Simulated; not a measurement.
# CHGaGe (singlet): from a generated start to a stationary point

Where does this start of CHGaGe (singlet) end when it is relaxed?

Method: RKS PBE0/def2-TZVP; program: unnamed code, Gaussian basis.

### Step 1. Where the work starts

4 atoms, charge 0, spin multiplicity 1.

Atoms are counted from 1 here; the program's logs count them from 0.

Bond lengths: C1–Ge2 1.833 Å, C1–Ga3 1.973 Å, Ge2–H4 1.564 Å. Angles: Ge2–C1–Ga3 113.1°, C1–Ge2–H4 92.2°.

As a file:

```
C     0.88426    0.36999   -0.00859
Ge   -0.63027    1.40335   -0.00019
Ga    0.50140   -1.56524    0.00185
H     0.20121    2.72834   -0.01196
```

The start was built by rule and, where that kept it together, relaxed with GFN2-xTB. Sticks and bond lists go by distance. No spin-orbit coupling is included. 

### Step 2. The run

The input, in.yaml:

```yaml
crystal:
  periodic: [false, false, false]
  atoms:
    - {symbol: C, position_ang: [0.884258, 0.369985, -0.008588]}
    - {symbol: Ge, position_ang: [-0.630266, 1.403350, -0.000189]}
    - {symbol: Ga, position_ang: [0.501400, -1.565238, 0.001849]}
    - {symbol: H, position_ang: [0.201213, 2.728336, -0.011963]}
basis:
  gaussian: {orbitals: def2-TZVP}
hamiltonian: {xc: pbe0}
relax: {f_tol: 0.004, max_steps: 80}
```

Started as:

```sh
$ dft run in.yaml --threads 1 --pin off --events-out ev --progress --plain --max-ram 2176MiB
```

Standard output, shortened:

```text
Functional definition: PBE0
  name "PBE0"
  cite "Adamo & Barone, J. Chem. Phys. 110, 6158 (1999) doi:10.1063/1.478522"
  cite "Perdew, Burke & Ernzerhof, Phys. Rev. Lett. 77, 3865 (1996) doi:10.1103/PhysRevLett.77.3865"
  parent pbe
[...]
1038 factors; their error is unknown
[...]
mean field -109930.19056262 eV, -4039.8599898167 hartree, gradient 2.0e-5 eV, S^2 0.000000; 0 other end points of the search recorded, 0 dependent functions left out
[...]
reference -109930.19058619 eV, -4039.8599906831 hartree; 35, 35 occupied and 98, 98 virtual orbitals, 1038 factors
relax step   1: F+E_penalty+E_count = -109930.19056262 eV  Δ(F+E_penalty+E_count) = +0.000e0 eV  max|allowed force component| = 1.106e0 eV/Å  Δτ_max = 0.0000 Å  (35 SCF iters, accepted)
[...]
relax step   4: F+E_penalty+E_count = -109930.41268991 eV  Δ(F+E_penalty+E_count) = -1.204e-1 eV  max|allowed force component| = 4.866e-1 eV/Å  Δτ_max = 0.0957 Å  (42 SCF iters, accepted)
[...]
relax step   7: F+E_penalty+E_count = -109930.62559764 eV  Δ(F+E_penalty+E_count) = -2.531e-2 eV  max|allowed force component| = 9.921e-1 eV/Å  Δτ_max = 0.1948 Å  (39 SCF iters, accepted)
[...]
relax step  10: F+E_penalty+E_count = -109930.70709821 eV  Δ(F+E_penalty+E_count) = -9.122e-3 eV  max|allowed force component| = 1.762e-1 eV/Å  Δτ_max = 0.0709 Å  (34 SCF iters, accepted)
[...]
relax step  13: F+E_penalty+E_count = -109930.71065838 eV  Δ(F+E_penalty+E_count) = -8.393e-5 eV  max|allowed force component| = 1.012e-2 eV/Å  Δτ_max = 0.0085 Å  (34 SCF iters, accepted)
[...]
relax step  14: F+E_penalty+E_count = -109930.71073997 eV  Δ(F+E_penalty+E_count) = -8.159e-5 eV  max|allowed force component| = 4.903e-3 eV/Å  Δτ_max = 0.0069 Å  (33 SCF iters, accepted)
[...]
relax step  15: F+E_penalty+E_count = -109930.71074713 eV  Δ(F+E_penalty+E_count) = -7.163e-6 eV  max|allowed force component| = 2.948e-3 eV/Å  Δτ_max = 0.0028 Å  (35 SCF iters, accepted)
1038 factors; their error is unknown
[...]
mean field -109930.71074713 eV, -4039.8791062451 hartree, gradient 7.9e-6 eV, S^2 0.000000; 1 other end points of the search recorded, 0 dependent functions left out
[...]
reference -109930.71077049 eV, -4039.8791071034 hartree; 35, 35 occupied and 98, 98 virtual orbitals, 1038 factors
Total energy: -109930.71077049 eV, -4039.8791071034 hartree
Atom 0 at     1.046382     0.123294    -0.008972 Å, force    -0.002571    -0.001289     0.000026 eV/Å
Atom 1 at     0.104245     1.541811    -0.006683 Å, force     0.001458    -0.001711    -0.000005 eV/Å
Atom 2 at     0.231839    -1.696427     0.004536 Å, force     0.001308     0.002948    -0.000022 eV/Å
Atom 3 at    -0.425862     2.967755    -0.007773 Å, force    -0.000195     0.000052     0.000001 eV/Å
Dipole moment:    -0.313876     0.425517     0.000940 e Å
```

Wall time 50 s (1 thread of Intel Xeon 6975P-C, shared host); peak memory 0.31 GiB.

Energy and force along the way: (the energy doesn't fall at every step)

```
step  energy from step 1 (eV)  largest force component (eV/Å)
   1                   0.0000                          1.1060
   2                  -0.1017                          1.2250
   3                   0.0636                          5.4519
   4                  -0.2221                          0.4866
   5                  -0.3070                          0.4484
   6                  -0.4097                          0.3649
   7                  -0.4350                          0.9921
   8                  -0.4948                          0.3487
   9                  -0.5074                          0.1920
  10                  -0.5165                          0.1762
  11                  -0.5108                          0.4221
  12                  -0.5200                          0.0390
  13                  -0.5201                          0.0101
  14                  -0.5202                          0.0049
  15                  -0.5202                          0.0029
```

Bond lengths before and after, largest changes first:

```
  bond  before (Å)  after (Å)  change (Å)
C1–Ge2       1.833      1.703      -0.131
Ge2–H4       1.564      1.521      -0.043
C1–Ga3       1.973      1.994      +0.021
```

Mulliken charges at the end point, from the report:

```
atom  value (e)
  C1      -0.28
 Ge2       0.00
 Ga3       0.16
  H4       0.11
```

At the end: Bond lengths: C1–Ge2 1.703 Å, C1–Ga3 1.994 Å, Ge2–H4 1.521 Å. Angles: Ge2–C1–Ga3 122.3°, C1–Ge2–H4 166.8°.

### Step 3. Summary of results

| quantity | value |
| --- | --- |
| steps | 15 |
| energy gained | 0.520 eV |
| shift from the start (rms) | 0.544 Å |
| total energy | -109930.7108 eV |
| dipole moment | 2.54 D |

In words: The bonds of the start are those of the end. C1–Ge2 went from 1.833 to 1.703 Å. No vibrations were run, so this is a stationary point, not a proven minimum, and this spin need not be the ground state's.
